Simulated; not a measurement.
# C2H7FOSi: single points with varied inputs

Aim: run C2H7FOSi under a spread of inputs, and see what each costs and gives.

The runs use an electronic-structure code, Gaussian basis; the settings change from run to run.

## Step 1: The relaxed structure

An earlier PBE0-D4 in a triple-zeta def2 set relaxation fixed the geometry.

SMILES `CO[SiH](C)F`, 12 atoms, charge 0, spin multiplicity 1.

Atoms are counted from 1 here; the program's logs count them from 0.

Bond lengths: C1–O2 1.410 Å, C1–H6 1.091 Å, C1–H7 1.096 Å, C1–H8 1.094 Å, O2–Si3 1.628 Å, Si3–C4 1.843 Å, Si3–F5 1.602 Å, Si3–H9 1.486 Å, C4–H10 1.092 Å, C4–H11 1.092 Å, C4–H12 1.092 Å. Angles: O2–C1–H6 108.3°, O2–C1–H7 111.6°, O2–C1–H8 110.9°, H6–C1–H7 108.5°, H6–C1–H8 108.7°, H7–C1–H8 108.7°, C1–O2–Si3 124.7°, O2–Si3–C4 108.2°, O2–Si3–F5 109.7°, O2–Si3–H9 109.8°, C4–Si3–F5 109.4°, C4–Si3–H9 114.5°, F5–Si3–H9 105.2°, Si3–C4–H10 110.5°, Si3–C4–H11 110.5°, Si3–C4–H12 110.7°, H10–C4–H11 108.3°, H10–C4–H12 108.4° and more.

## Step 2: LC-wPBE/6-31G

Set apart from the defaults: atoms shaken by 0.03 Å, the search for lower states set to light.

in.yaml reads:

```yaml
crystal:
  periodic: [false, false, false]
  atoms:
    - {symbol: C, position_ang: [0.600648, 1.978133, -0.439526]}
    - {symbol: O, position_ang: [-0.082669, 0.919926, 0.135424]}
    - {symbol: Si, position_ang: [0.100026, -0.615193, -0.231695]}
    - {symbol: C, position_ang: [-0.865958, -1.674486, 0.938885]}
    - {symbol: F, position_ang: [-0.360320, -0.893922, -1.735002]}
    - {symbol: H, position_ang: [0.444985, 2.834086, 0.233713]}
    - {symbol: H, position_ang: [1.628391, 1.793975, -0.579659]}
    - {symbol: H, position_ang: [0.156829, 2.253265, -1.447599]}
    - {symbol: H, position_ang: [1.618247, -0.937865, -0.239040]}
    - {symbol: H, position_ang: [-1.947839, -1.349777, 0.881044]}
    - {symbol: H, position_ang: [-0.521029, -1.562378, 1.874348]}
    - {symbol: H, position_ang: [-0.754091, -2.761873, 0.650388]}
basis:
  gaussian: {orbitals: 6-31G}
hamiltonian: {xc: {name: LC-wPBE}}
scf: {lower_state_search: light}
output: {forces: true}
```

Run with:

```bash
> dft run in.yaml --threads 4 --pin off --events-out ev --progress --plain --max-ram 10444MiB
```

Standard output:

```text
Functional definition: LC-wPBE
  name "LC-wPBE"
  cite "Vydrov & Scuseria, J. Chem. Phys. 125, 234109 (2006) doi:10.1063/1.2409292"
  cite "Heyd & Scuseria, J. Chem. Phys. 120, 7274 (2004) doi:10.1063/1.1668634"
  cite "Ernzerhof & Perdew, J. Chem. Phys. 109, 3313 (1998) doi:10.1063/1.476928"
  cite "Perdew, Burke & Ernzerhof, Phys. Rev. Lett. 77, 3865 (1996) doi:10.1103/PhysRevLett.77.3865"
  parent pbe
  parameter omega = 0.4/bohr
  exchange = pbe_x_sr(omega) + exact_x_lr(omega)
  correlation = pbe_c
768 factors; integrals over basis functions are off by at most 2.0e-4 eV
368 factors; integrals over basis functions are off by at most 1.1e-5 eV
mean field evaluation 1: about -14816.8957 eV, gradient 4.9e1 eV
mean field evaluation 2: about -14817.8918 eV, gradient 4.7e1 eV
mean field evaluation 4: about -14821.4964 eV, gradient 1.6e0 eV
mean field evaluation 8: about -14821.4811 eV, gradient 1.5e-1 eV
mean field -14821.48115189 eV, -544.6793859712 hartree, gradient 5.1e-5 eV, S^2 0.000000; 0 other end points of the search recorded, 0 dependent functions left out
the calculation of the forces begins
reference -14821.48115189 eV, -544.6793859714 hartree; 25, 25 occupied and 38, 38 virtual orbitals, 768 factors
Total energy: -14821.48115189 eV, -544.6793859714 hartree
Atom 0 at     0.600648     1.978133    -0.439526 Å, force    -1.777039     2.786279    -1.021031 eV/Å
Atom 1 at    -0.082669     0.919926     0.135424 Å, force    -0.976937     2.207888     1.169593 eV/Å
Atom 2 at     0.100026    -0.615193    -0.231695 Å, force     2.528140    -3.775925     2.355869 eV/Å
Atom 3 at    -0.865958    -1.674486     0.938885 Å, force    -2.234820    -1.105422    -4.054592 eV/Å
Atom 4 at    -0.360320    -0.893922    -1.735002 Å, force    -1.138066    -0.592858    -3.354253 eV/Å
Atom 5 at     0.444985     2.834086     0.233713 Å, force     0.347196    -0.079248    -0.386554 eV/Å
Atom 6 at     1.628391     1.793975    -0.579659 Å, force     1.590002    -0.378762    -0.055148 eV/Å
Atom 7 at     0.156829     2.253265    -1.447599 Å, force     0.460984    -0.315950     1.074412 eV/Å
Atom 8 at     1.618247    -0.937865    -0.239040 Å, force    -0.758042     0.210243     0.014255 eV/Å
Atom 9 at    -1.947839    -1.349777     0.881044 Å, force     1.114389    -0.633396     0.180143 eV/Å
Atom 10 at    -0.521029    -1.562378     1.874348 Å, force     1.221037     0.486440     3.812104 eV/Å
Atom 11 at    -0.754091    -2.761873     0.650388 Å, force    -0.376846     1.190711     0.265201 eV/Å
Dipole moment:     0.200643     0.094162     0.254145 e Å
```

It took 1.1 s on 4 threads of Arm Neoverse V1, shared host.

Largest force 5.119 eV/Å, dipole 1.62 D.

## Step 3: PBE/aug-pcseg-2

in.yaml reads:

```yaml
crystal:
  periodic: [false, false, false]
  atoms:
    - {symbol: C, position_ang: [0.569125, 2.004372, -0.452853]}
    - {symbol: O, position_ang: [-0.097302, 0.916735, 0.149116]}
    - {symbol: Si, position_ang: [0.137767, -0.645966, -0.243578]}
    - {symbol: C, position_ang: [-0.844631, -1.685111, 0.918525]}
    - {symbol: F, position_ang: [-0.362548, -0.908063, -1.743172]}
    - {symbol: H, position_ang: [0.458484, 2.875774, 0.194545]}
    - {symbol: H, position_ang: [1.638450, 1.801094, -0.582908]}
    - {symbol: H, position_ang: [0.135101, 2.235465, -1.430134]}
    - {symbol: H, position_ang: [1.592448, -0.947766, -0.259026]}
    - {symbol: H, position_ang: [-1.902223, -1.415156, 0.872228]}
    - {symbol: H, position_ang: [-0.499424, -1.543006, 1.945110]}
    - {symbol: H, position_ang: [-0.748247, -2.743572, 0.666149]}
basis:
  gaussian: {orbitals: aug-pcseg-2}
hamiltonian: {xc: {name: PBE}}
output: {forces: true}
```

Same command.

Standard output:

```text
Functional definition: PBE
  name "PBE"
  cite "Perdew, Burke & Ernzerhof, Phys. Rev. Lett. 77, 3865 (1996) doi:10.1103/PhysRevLett.77.3865"
  parent pbe
  parameter kappa = 0.804
  parameter beta = 0.06672455060314922
  exchange = pbe_x(kappa = kappa, mu = beta*pi^2/3)
  correlation = pbe_c(beta = beta)
1563 factors; their error is unknown
mean field evaluation 1: about -14807.3106 eV, gradient 9.2e1 eV
mean field evaluation 2: about -14768.9993 eV, gradient 1.6e2 eV
mean field evaluation 4: about -14824.1396 eV, gradient 1.2e1 eV
mean field evaluation 8: about -14824.4286 eV, gradient 2.4e-1 eV
mean field evaluation 16: about -14824.3732 eV, gradient 7.0e-3 eV
mean field -14824.37317619 eV, -544.7856659038 hartree, gradient 6.0e-5 eV, S^2 0.000000; 0 other end points of the search recorded, 0 dependent functions left out
the calculation of the forces begins
reference -14824.37324992 eV, -544.7856686133 hartree; 25, 25 occupied and 370, 370 virtual orbitals, 1563 factors
Total energy: -14824.37324992 eV, -544.7856686133 hartree
Atom 0 at     0.569125     2.004372    -0.452853 Å, force     0.124495     0.206020    -0.101515 eV/Å
Atom 1 at    -0.097302     0.916735     0.149116 Å, force    -0.322137     0.120475     0.369922 eV/Å
Atom 2 at     0.137767    -0.645966    -0.243578 Å, force     0.204192    -0.268521     0.303852 eV/Å
Atom 3 at    -0.844631    -1.685111     0.918525 Å, force     0.000722     0.001590     0.018577 eV/Å
Atom 4 at    -0.362548    -0.908063    -1.743172 Å, force    -0.194859    -0.126715    -0.621077 eV/Å
Atom 5 at     0.458484     2.875774     0.194545 Å, force    -0.013013     0.194925     0.119536 eV/Å
Atom 6 at     1.638450     1.801094    -0.582908 Å, force     0.226212    -0.019623    -0.036863 eV/Å
Atom 7 at     0.135101     2.235465    -1.430134 Å, force    -0.076888     0.070080    -0.205656 eV/Å
Atom 8 at     1.592448    -0.947766    -0.259026 Å, force     0.183306    -0.036186    -0.002241 eV/Å
Atom 9 at    -1.902223    -1.415156     0.872228 Å, force    -0.199610     0.041586    -0.000230 eV/Å
Atom 10 at    -0.499424    -1.543006     1.945110 Å, force     0.053257     0.011905     0.195859 eV/Å
Atom 11 at    -0.748247    -2.743572     0.666149 Å, force     0.014321    -0.195536    -0.040165 eV/Å
Dipole moment:     0.106110     0.081595     0.202177 e Å
```

Run time: 7 s. Hardware: 4 threads of Arm Neoverse V1, shared host; peak memory 0.71 GiB.

Largest force 0.663 eV/Å, dipole 1.16 D.

## Step 4: PBE0-DH/def2-TZVP

This run has finite nuclei.

in.yaml, as its differences from that of step 3:

```diff
@@ -16,4 +16,3 @@
 basis:
-  gaussian: {orbitals: aug-pcseg-2}
-hamiltonian: {xc: {name: PBE}}
-output: {forces: true}
+  gaussian: {orbitals: def2-TZVP, nuclear_model: gaussian}
+hamiltonian: {xc: {name: PBE0-DH}}
```

Same command.

Standard output:

```text
Functional definition: PBE0-DH
  name "PBE0-DH"
  cite "Brémond & Adamo, J. Chem. Phys. 135, 024106 (2011) doi:10.1063/1.3604569"
  cite "Perdew, Burke & Ernzerhof, Phys. Rev. Lett. 77, 3865 (1996) doi:10.1103/PhysRevLett.77.3865"
  parameter a = 1/2
  parameter c = 1/8
  exchange = (1 - a)*pbe_x + a*exact_x
  correlation = (1 - c)*pbe_c + c*(mp2_os + mp2_ss)
1372 factors; integrals over basis functions are off by at most 1.3e-3 eV
mean field evaluation 1: about -14814.7578 eV, gradient 5.8e1 eV
mean field evaluation 2: about -14814.8699 eV, gradient 5.8e1 eV
mean field evaluation 4: about -14820.9018 eV, gradient 7.2e0 eV
mean field evaluation 8: about -14820.9957 eV, gradient 4.1e-1 eV
mean field evaluation 16: about -14820.9960 eV, gradient 9.1e-5 eV
mean field -14820.99596183 eV, -544.6615555654 hartree, gradient 3.3e-6 eV, S^2 0.000000; 0 other end points of the search recorded, 0 dependent functions left out
9 core orbitals not correlated: weight in the atoms' cores, before any rotation towards them, 1.000 or more for the frozen orbitals, at most 0.000 for the correlated occupied ones
reference -14820.99598249 eV, -544.6615563247 hartree; 16, 16 occupied and 178, 178 virtual orbitals, 1372 factors
second order -30.92653581 eV of doubles, -0.00000000 eV of singles
Total energy: -14824.86179947 eV, -544.8036224782 hartree
```

Run time: 3.8 s. Hardware: 4 threads of Arm Neoverse V1, shared host.

## Step 5: r2SCANh/STO-3G

Set apart from the defaults: finite nuclei, D3(BJ) dispersion.

in.yaml, as its differences from that of step 4:

```diff
@@ -16,3 +16,4 @@
 basis:
-  gaussian: {orbitals: def2-TZVP, nuclear_model: gaussian}
-hamiltonian: {xc: {name: PBE0-DH}}
+  gaussian: {orbitals: STO-3G, nuclear_model: gaussian}
+hamiltonian: {xc: {name: r2SCANh}, dispersion: d3bj}
+output: {forces: true}
```

Launched as before.

Standard output:

```text
Warning: the engine holds no damping parameters fitted to this dispersion correction and functional, so the run takes those fitted to r2scanh beside the three-body term, which d3bj leaves out (hamiltonian.dispersion, under Limitations)
Functional definition: r2SCANh
  name "r2SCANh"
  cite "Bursch, Neugebauer, Ehlert & Grimme, J. Chem. Phys. 156, 134105 (2022) doi:10.1063/5.0086040"
  cite "Furness, Kaplan, Ning, Perdew & Sun, J. Phys. Chem. Lett. 11, 8208 (2020) doi:10.1021/acs.jpclett.0c02405"
  cite "Furness, Kaplan, Ning, Perdew & Sun, J. Phys. Chem. Lett. 11, 9248 (2020) doi:10.1021/acs.jpclett.0c03077"
  parent r2scan
  parameter a = 0.1
  parameter k0 = 0.174
  parameter k1 = 0.065
  parameter a1 = 4.9479
  exchange = (1 - a)*r2scan_x(k0 = k0, k1 = k1, a1 = a1) + a*exact_x
  correlation = r2scan_c
480 factors; integrals over basis functions are off by at most 3.6e-5 eV
mean field evaluation 1: about -14640.7075 eV, gradient 2.5e1 eV
mean field evaluation 2: about -14641.0572 eV, gradient 2.3e1 eV
mean field evaluation 4: about -14642.6948 eV, gradient 5.1e-1 eV
mean field evaluation 8: about -14642.6194 eV, gradient 3.4e-2 eV
mean field -14642.61943550 eV, -538.1063391307 hartree, gradient 3.3e-6 eV, S^2 0.000000; 0 other end points of the search recorded, 0 dependent functions left out
the calculation of the forces begins
reference -14642.61944142 eV, -538.1063393481 hartree; 25, 25 occupied and 11, 11 virtual orbitals, 480 factors
Total energy: -14642.68288192 eV, -538.1086707438 hartree
Atom 0 at     0.569125     2.004372    -0.452853 Å, force     0.267623    -0.851514    -0.236184 eV/Å
Atom 1 at    -0.097302     0.916735     0.149116 Å, force    -1.579729     0.983028     1.789695 eV/Å
Atom 2 at     0.137767    -0.645966    -0.243578 Å, force     2.071106    -1.008062    -0.591580 eV/Å
Atom 3 at    -0.844631    -1.685111     0.918525 Å, force    -0.128136    -0.006725     0.404705 eV/Å
Atom 4 at    -0.362548    -0.908063    -1.743172 Å, force    -0.483874    -0.168543    -1.129006 eV/Å
Atom 5 at     0.458484     2.875774     0.194545 Å, force    -0.033293     0.586123     0.295998 eV/Å
Atom 6 at     1.638450     1.801094    -0.582908 Å, force     0.695895     0.204115    -0.233873 eV/Å
Atom 7 at     0.135101     2.235465    -1.430134 Å, force    -0.066390     0.404206    -0.699961 eV/Å
Atom 8 at     1.592448    -0.947766    -0.259026 Å, force    -0.617956     0.019625     0.234543 eV/Å
Atom 9 at    -1.902223    -1.415156     0.872228 Å, force    -0.012732    -0.073483     0.076971 eV/Å
Atom 10 at    -0.499424    -1.543006     1.945110 Å, force    -0.089157    -0.091000     0.045204 eV/Å
Atom 11 at    -0.748247    -2.743572     0.666149 Å, force    -0.023358     0.002230     0.043488 eV/Å
Dipole moment:     0.113589    -0.021323     0.052909 e Å
```

Run time: 1.2 s. Hardware: 4 threads of Arm Neoverse V1, shared host.

Largest force 2.582 eV/Å, dipole 0.61 D.

## Step 6: revPBE/cc-pVTZ

Options: charge -1, multiplicity 2.

in.yaml, as its differences from that of step 5:

```diff
@@ -16,4 +16,5 @@
 basis:
-  gaussian: {orbitals: STO-3G, nuclear_model: gaussian}
-hamiltonian: {xc: {name: r2SCANh}, dispersion: d3bj}
-output: {forces: true}
+  gaussian: {orbitals: cc-pVTZ}
+total_charge: -1
+magnetization: {spin_polarized: true, initial_magnetization: 1}
+hamiltonian: {xc: {name: revPBE}}
```

Same command.

Standard output:

```text
Functional definition: revPBE
  name "revPBE"
  cite "Zhang & Yang, Phys. Rev. Lett. 80, 890 (1998) doi:10.1103/PhysRevLett.80.890"
  cite "Perdew, Burke & Ernzerhof, Phys. Rev. Lett. 77, 3865 (1996) doi:10.1103/PhysRevLett.77.3865"
  parameter kappa = 1.245
  parameter beta = 0.06672455060314922
  exchange = pbe_x(kappa = kappa, mu = beta*pi^2/3)
  correlation = pbe_c(beta = beta)
1336 factors; their error is unknown
mean field evaluation 1: about -14819.3712 eV, gradient 4.5e1 eV
mean field evaluation 2: about -14801.8254 eV, gradient 6.8e1 eV
mean field evaluation 4: about -14827.6279 eV, gradient 1.4e1 eV
mean field evaluation 8: about -14828.9791 eV, gradient 2.9e0 eV
mean field evaluation 16: about -14829.0551 eV, gradient 2.5e-1 eV
mean field evaluation 32: about -14829.0553 eV, gradient 1.6e-5 eV
mean field evaluation 64: about -14828.9807 eV, gradient 6.9e-6 eV
mean field -14829.05533783 eV, -544.9577321704 hartree, gradient 1.6e-5 eV, S^2 0.750937; 9 other end points of the search recorded, 0 dependent functions left out
reference -14829.05540086 eV, -544.9577344868 hartree; 26, 25 occupied and 226, 227 virtual orbitals, 1336 factors
Total energy: -14829.05540086 eV, -544.9577344868 hartree
```

Wall time 14 s (4 threads of Arm Neoverse V1, shared host); peak memory 0.78 GiB.

⟨S²⟩ 0.751.

(Continued in part 2 of 2.)
